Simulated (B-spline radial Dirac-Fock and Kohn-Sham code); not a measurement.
# An X-ray data sheet for Np⁴⁶⁺, step by step

What does theory give for Np⁴⁶⁺? The session works out its X-ray form factor and Compton profile, the binding energy of each subshell and how cheaper methods do for the levels.

Method: a free atom or ion on a radial basis; each step names its model; computed with B-spline radial Dirac-Fock and Kohn-Sham code, version 2.

## 1. What is computed

The Np⁴⁶⁺ ion, 1s2 2s2 2p6 3s2 3p6 3d10 4s2 4p6 4d10 4f1.

```
nuclear charge     : 93
electrons          : 47
mass number        : 237
nuclear rms radius : 5.7436 fm
```

Outer shells as boxes (Hund's rule, for the drawing alone; heavy ions are jj-coupled, and the calculation averages over the configuration):

```
[Kr] core
4d [↑↓][↑↓][↑↓][↑↓][↑↓]
4f [↑ ][  ][  ][  ][  ][  ][  ]
```

## 2. Form factor and Compton profile

Model: Dirac-Fock average of configuration, finite nucleus; form factor of the spherical density, Waller-Hartree incoherent function, impulse-approximation Compton profiles.

The run's settings:

```ini
task = scatter
Z = 93
charge = 46
configuration = 1s2 2s2 2p6 3s2 3p6 3d10 4s2 4p6 4d10 4f1
mass_number = 237
rms_radius = 5.7436  # fm
s = [0.0, 0.05, 0.1, 0.15, 0.2, 0.25, 0.3, 0.35, 0.4, 0.45, 0.5, 0.6, 0.7, 0.8, 0.9, 1.0, 1.1, 1.2, 1.4, 1.6, 1.8, 2.0, 2.5, 3.0, 3.5, 4.0, 5.0, 6.0]  # 1/A
pz = [0, 0.1, 0.2, 0.3, 0.4, 0.5, 0.6, 0.8, 1.0, 1.2, 1.4, 1.6, 1.8, 2.0, 2.5, 3.0, 4.0, 5.0, 7.0, 10.0, 15.0, 20.0, 30.0, 40.0, 60.0, 100.0]  # a.u.
photon_energy = [5000, 8047.8, 10000, 17479.3, 30000, 50000, 500000, 1000000]  # eV
```

Results of the run (chosen fields of its result record, rounded):

```text
{
  "status": "converged",
  "form_factor [e]": [47.0, 46.953, 46.813, 46.581, 46.26, 45.851, 45.359, 44.789, 44.144, 43.432, 42.657, 40.948, 39.069, 37.078, 35.029, 32.973, 30.954, 29.011, 25.464, 22.472, 20.06, 18.169, 15.006, 12.845, 10.913, 9.1383, 6.5386, 5.2081],
  "incoherent": [4.6268e-11, 0.037483, 0.14937, 0.33401, 0.5887, 0.90979, 1.2928, 1.7325, 2.2233, 2.759, 3.3334, 4.5731, 5.8947, 7.2559, 8.6232, 9.9723, 11.288, 12.562, 14.979, 17.232, 19.337, 21.297, 25.505, 28.727, 31.191, 33.162, 36.214, 38.489],
  "compton_total [1/a.u.]": [1.8914, 1.8913, 1.8909, 1.8902, 1.8892, 1.8879, 1.8863, 1.8823, 1.8771, 1.8708, 1.8632, 1.8545, 1.8445, 1.8332, 1.7995, 1.7576, 1.6498, 1.5136, 1.1979, 0.79178, 0.45549, 0.29132, 0.12623, 0.061292, 0.020146, 0.0047887],
  "shells": ["1s1/2", "2s1/2", "2p1/2", "2p3/2", "3s1/2", "3p1/2", "3p3/2", "3d3/2", "3d5/2", "4s1/2", "4p1/2", "4p3/2", "4d3/2", "4d5/2", "4f5/2", "4f7/2"],
  "occupation": [2.0, 2.0, 2.0, 4.0, 2.0, 2.0, 4.0, 4.0, 6.0, 2.0, 2.0, 4.0, 4.0, 6.0, 0.42857, 0.57143],
  "mean_momentum [a.u.]": [113.66, 40.376, 52.337, 41.856, 20.182, 23.965, 20.891, 25.031, 24.103, 11.745, 13.195, 12.06, 13.613, 13.262, 14.839, 14.673],
  "r2 [bohr^2]": 2.5429,
  "r_inverse [1/bohr]": 724.88,
  "r1 [bohr]": 8.8887,
  "coherent [b]": [1379.5, 1255.5, 1162.0, 811.77, 463.72, 244.86, 5.039, 1.3438],
  "incoherent_cross_section [b]": [0.74815, 1.7592, 2.5181, 5.5074, 9.5538, 13.349, 12.862, 9.7014],
  "radial_jk": {
    "4f": {"j0": [1.0, 0.99821, 0.99288, 0.98404, 0.9718, 0.95626, 0.93759, 0.91597, 0.8916, 0.86471, 0.83555, 0.77148, 0.70159, 0.62813, 0.55327, 0.47903, 0.40716, 0.3391, 0.21863, 0.12274, 0.052106, 0.004253, -0.043816, -0.040552, -0.025393, -0.012837, -0.0014904, 0.0006752], "j2": [0.0, 0.00071377, 0.0028448, 0.0063625, 0.011216, 0.017338, 0.024639, 0.03302, 0.042364, 0.052543, 0.063422, 0.086704, 0.11103, 0.13525, 0.15828, 0.17918, 0.19721, 0.21182, 0.22971, 0.23255, 0.22243, 0.20282, 0.13606, 0.0753, 0.035172, 0.013309, -0.00095459, -0.0020827], "j4": [0.0, 1.9079e-07, 3.0425e-06, 1.5317e-05, 4.8037e-05, 0.00011612, 0.00023788, 0.00043443, 0.00072902, 0.0011462, 0.0017111, 0.0033826, 0.0059254, 0.0094816, 0.014136, 0.019903, 0.026725, 0.034475, 0.051966, 0.070441, 0.087793, 0.10223, 0.11955, 0.11161, 0.090008, 0.065924, 0.029856, 0.01205], "j6": [0.0, 3.2551e-11, 2.0763e-09, 2.352e-08, 1.3113e-07, 4.9525e-07, 1.4609e-06, 3.6314e-06, 7.959e-06, 1.5837e-05, 2.9186e-05, 8.3072e-05, 0.00019803, 0.00041382, 0.00078065, 0.0013566, 0.0022036, 0.003382, 0.006934, 0.012267, 0.019332, 0.027765, 0.0506, 0.067884, 0.074482, 0.071442, 0.051545, 0.031281], "r2": 0.096964, "r4": 0.014769, "r6": 0.0032594}
  }
}
```

The scattering functions against s = sin θ / λ:

| s (1/Å) | f (e) | f / N | S(s) |
| --- | --- | --- | --- |
| 0 | 47.00 | 1.000 | 0 |
| 0.100 | 46.81 | 0.996 | 0.1494 |
| 0.200 | 46.26 | 0.984 | 0.5887 |
| 0.300 | 45.36 | 0.965 | 1.293 |
| 0.400 | 44.14 | 0.939 | 2.223 |
| 0.500 | 42.66 | 0.908 | 3.333 |
| 0.700 | 39.07 | 0.831 | 5.895 |
| 0.900 | 35.03 | 0.745 | 8.623 |
| 1.10 | 30.95 | 0.659 | 11.29 |
| 1.40 | 25.46 | 0.542 | 14.98 |
| 1.80 | 20.06 | 0.427 | 19.34 |
| 2.50 | 15.01 | 0.319 | 25.51 |
| 3.50 | 10.91 | 0.232 | 31.19 |
| 5.00 | 6.539 | 0.139 | 36.21 |

## 3. Hole states by ΔSCF

Model: Dirac-Fock average of configuration, Delta-SCF, finite nucleus, first-order Breit with its frequency dependence, self-energy and vacuum polarisation.

The run's settings:

```ini
task = binding
```

Results of the run (chosen fields of its result record, rounded):

```text
{
  "status": "converged",
  "shells": ["K", "L1", "L2", "L3", "M1", "M2", "M3", "M4", "M5", "N1", "N2", "N3", "N4", "N5", "N6,7"],
  "total_energy_parts [Ha]": [-27482.1313, 42.9812479, -4.48455404, -1.0614308, 35.4787446, -8.51104227],
  "koopmans [eV]": [121638.0, 24706.1, 23879.4, 19836.7, 7878.44, 7507.01, 6548.61, 5971.31, 5779.44, 3397.19, 3227.29, 2932.36, 2663.67, 2605.66, 2298.17],
  "dirac_coulomb [eV]": [121562.0, 24672.0, 23839.5, 19802.9, 7867.45, 7494.77, 6538.57, 5958.64, 5767.58, 3395.18, 3225.12, 2930.65, 2661.72, 2603.88, 2295.98],
  "gaunt [eV]": [-553.045, -69.0552, -115.497, -73.5184, -14.6886, -23.9526, -15.103, -10.834, -7.81259, -4.51114, -7.12441, -4.43093, -3.03317, -2.14552, -0.529974],
  "retardation [eV]": [40.7236, 6.58497, 11.5509, 11.6501, 1.49655, 2.38538, 2.42332, 1.10917, 1.07482, 0.53715, 0.795664, 0.788928, 0.402406, 0.399758, 0.150057],
  "breit_frequency [eV]": [12.9262, -1.0639, -0.420603, 5.85509, -0.285963, -0.467498, 1.27884, -0.102666, 0.0320913, -0.090666, -0.166261, 0.395526, -0.0400847, 0.00523453, -0.0255577],
  "self_energy [eV]": [-356.695, -58.7316, -5.46587, -5.43416, -14.0305, -1.69087, -1.5073, 0.844536, 0.358303, -4.30175, -0.503346, -0.465207, 0.238279, 0.0944997, 0.191772],
  "vacuum_polarisation [eV]": [90.5281, 14.3882, 1.754, -0.417978, 3.42377, 0.466301, -0.126064, -0.144041, -0.133582, 1.05378, 0.147541, -0.0397824, -0.0429745, -0.0398613, -0.0312297],
  "binding [eV]": [120796.0, 24564.1, 23731.4, 19741.0, 7843.37, 7471.51, 6525.54, 5949.52, 5761.09, 3387.87, 3218.27, 2926.9, 2659.25, 2602.2, 2295.73],
  "mean_radius [bohr]": [0.0134398, 0.0555935, 0.0450091, 0.0553317, 0.143779, 0.135044, 0.152877, 0.131772, 0.137007, 0.297714, 0.293853, 0.321629, 0.311119, 0.319071, 0.293931]
}
```

total_energy_parts: Dirac-Coulomb, Gaunt, retardation, frequency dependence, self-energy, vacuum polarisation. 

Each level as Koopmans' value plus corrections (eV):

| level | -ε | relaxation | Breit | QED | binding |
| --- | --- | --- | --- | --- | --- |
| 1s | 121637.6 | -75.87 | -499.40 | -266.17 | 120796.2 |
| 2s | 24706.1 | -34.13 | -63.53 | -44.34 | 24564.1 |
| 2p1/2 | 23879.4 | -39.90 | -104.37 | -3.71 | 23731.4 |
| 2p3/2 | 19836.7 | -33.78 | -56.01 | -5.85 | 19741.0 |
| 3s | 7878.4 | -10.99 | -13.48 | -10.61 | 7843.4 |
| 3p1/2 | 7507.0 | -12.24 | -22.03 | -1.22 | 7471.5 |
| 3p3/2 | 6548.6 | -10.04 | -11.40 | -1.63 | 6525.5 |
| 3d3/2 | 5971.3 | -12.66 | -9.83 | 0.70 | 5949.5 |
| 3d5/2 | 5779.4 | -11.86 | -6.71 | 0.22 | 5761.1 |
| 4s | 3397.2 | -2.00 | -4.06 | -3.25 | 3387.9 |
| 4p1/2 | 3227.3 | -2.16 | -6.50 | -0.36 | 3218.3 |
| 4p3/2 | 2932.4 | -1.71 | -3.25 | -0.50 | 2926.9 |
| 4d3/2 | 2663.7 | -1.95 | -2.67 | 0.20 | 2659.2 |
| 4d5/2 | 2605.7 | -1.77 | -1.74 | 0.05 | 2602.2 |
| 4f | 2298.2 | -2.19 | -0.41 | 0.16 | 2295.7 |

## 4. Dirac LDA, for comparison

Model: Dirac-Kohn-Sham LDA (Slater exchange, VWN correlation), finite nucleus, spherical and without spin polarisation.

Recorded inputs:

```ini
task = binding-ladder
method = lda,vwn
relativity = dirac
```

Results of the run (chosen fields of its result record, rounded):

```text
{
  "status": "converged",
  "shells": ["K", "L1", "L2", "L3", "M1", "M2", "M3", "M4", "M5", "N1", "N2", "N3", "N4", "N5", "N6,7"],
  "minus_eigenvalue [eV]": [120745.0, 24350.7, 23593.3, 19559.0, 7708.27, 7362.3, 6416.74, 5866.26, 5675.02, 3316.95, 3161.16, 2869.18, 2624.23, 2566.21, 2260.02],
  "delta_scf [eV]": [121559.0, 24531.3, 23821.6, 19741.5, 7780.23, 7438.91, 6484.88, 5944.93, 5750.95, 3354.91, 3199.63, 2904.56, 2660.8, 2601.96, 2299.12],
  "total_energy [Ha]": -27477.0966,
  "dirac_fock_binding [eV]": [120796.0, 24564.1, 23731.4, 19741.0, 7843.37, 7471.51, 6525.54, 5949.52, 5761.09, 3387.87, 3218.27, 2926.9, 2659.25, 2602.2, 2295.73]
}
```

Beside the Dirac-Fock ΔSCF result with Breit and QED, in eV:

| level | -ε | miss | ΔSCF | miss | Dirac-Fock |
| --- | --- | --- | --- | --- | --- |
| K | 120745.3 | -50.9 | 121559.3 | +763.1 | 120796.2 |
| L1 | 24350.7 | -213.4 | 24531.3 | -32.8 | 24564.1 |
| L2 | 23593.3 | -138.1 | 23821.6 | +90.2 | 23731.4 |
| L3 | 19559.0 | -182.0 | 19741.5 | +0.4 | 19741.0 |
| M1 | 7708.3 | -135.1 | 7780.2 | -63.1 | 7843.4 |
| M2 | 7362.3 | -109.2 | 7438.9 | -32.6 | 7471.5 |
| M3 | 6416.7 | -108.8 | 6484.9 | -40.7 | 6525.5 |
| M4 | 5866.3 | -83.3 | 5944.9 | -4.6 | 5949.5 |
| M5 | 5675.0 | -86.1 | 5750.9 | -10.1 | 5761.1 |
| N1 | 3316.9 | -70.9 | 3354.9 | -33.0 | 3387.9 |
| N2 | 3161.2 | -57.1 | 3199.6 | -18.6 | 3218.3 |
| N3 | 2869.2 | -57.7 | 2904.6 | -22.3 | 2926.9 |
| N4 | 2624.2 | -35.0 | 2660.8 | +1.6 | 2659.2 |
| N5 | 2566.2 | -36.0 | 2602.0 | -0.2 | 2602.2 |
| N6,7 | 2260.0 | -35.7 | 2299.1 | +3.4 | 2295.7 |

## 5. The levels by non-relativistic HF

Model: non-relativistic Hartree-Fock, average of configuration, point nucleus.

The run's settings:

```ini
task = binding-ladder
method = hf
relativity = nr
```

Results of the run (chosen fields of its result record, rounded):

```text
{
  "status": "converged",
  "shells": ["1s", "2s", "2p", "3s", "3p", "3d", "4s", "4p", "4d", "4f"],
  "minus_eigenvalue [eV]": [105504.0, 20232.1, 19627.1, 6690.01, 6398.89, 5866.32, 3007.38, 2869.53, 2617.93, 2324.22],
  "delta_scf [eV]": [105445.0, 20205.1, 19596.2, 6681.53, 6389.56, 5854.6, 3005.86, 2867.94, 2616.12, 2321.88],
  "total_energy [Ha]": -24972.4063
}
```

Beside the Dirac-Fock ΔSCF result with Breit and QED, in eV:

| level | -ε | miss | ΔSCF | miss | Dirac-Fock |
| --- | --- | --- | --- | --- | --- |
| 1s | 105503.7 | -15292.5 | 105445.3 | -15350.8 | 120796.2 |
| 2s | 20232.1 | -4332.0 | 20205.1 | -4359.0 | 24564.1 |
| 2p | 19627.1 | -1444.1 | 19596.2 | -1474.9 | 21071.2 |
| 3s | 6690.0 | -1153.4 | 6681.5 | -1161.8 | 7843.4 |
| 3p | 6398.9 | -442.0 | 6389.6 | -451.3 | 6840.9 |
| 3d | 5866.3 | +29.9 | 5854.6 | +18.1 | 5836.5 |
| 4s | 3007.4 | -380.5 | 3005.9 | -382.0 | 3387.9 |
| 4p | 2869.5 | -154.5 | 2867.9 | -156.1 | 3024.0 |
| 4d | 2617.9 | -7.1 | 2616.1 | -8.9 | 2625.0 |
| 4f | 2324.2 | +28.5 | 2321.9 | +26.1 | 2295.7 |

Spin-orbit partners are averaged with weights 2j + 1.

## 6. Methods side by side

| method | level | eigenvalue miss (%) | ΔSCF miss (%) | time |
| --- | --- | --- | --- | --- |
| Dirac LDA | K | -0.04 | +0.63 | 4.5 s |
| non-relativistic HF | 1s | -12.66 | -12.71 | 0.67 s |
| Dirac-Fock + Breit + QED | all | - | reference | 9.4 s |

Times cover the ground state and all hole states of a step, on one thread of a shared host; states solved in an earlier step are reused, and a first call can include compiling.

## 7. What came out

```
                                  quantity                   value
          rms radius of the electron cloud              0.233 bohr
                     form factor halves at                 1.5 1/Å
                   Compton profile at zero            1.891 1/a.u.
              deepest level listed, K (1s)             120796.2 eV
                    least bound, N6,7 (4f)               2295.7 eV
     ionisation energy, NIST (theoretical)              2310.00 eV
           Dirac LDA, K: eigenvalue / ΔSCF  120745.3 / 121559.3 eV
non-relativistic HF, 1s: eigenvalue / ΔSCF  105503.7 / 105445.3 eV
```

**Reading.** f falls from 47 to half of that at s = 1.5 1/Å. Incoherent scattering outweighs coherent from 500 keV on, among the energies asked. The K (1s) level lies 75.9 eV under Koopmans' value by relaxation alone; Breit gives -499.40 and QED -266.17 eV. NIST's ionisation energy differs by +14.27 eV from the least binding energy, within its stated uncertainty. Dirac LDA misses the K level by 0.0 % with its eigenvalue and by +0.6 % with ΔSCF. Breit and QED terms, which only the reference holds, shift this level by tenths of a per cent, so the eigenvalue's nearness can be cancellation. Non-relativistic HF misses the 1s level by -12.7 % with its eigenvalue and by -12.7 % with ΔSCF, as relativity is missing. The Hartree-Fock and Dirac-Fock values hold no electron correlation.
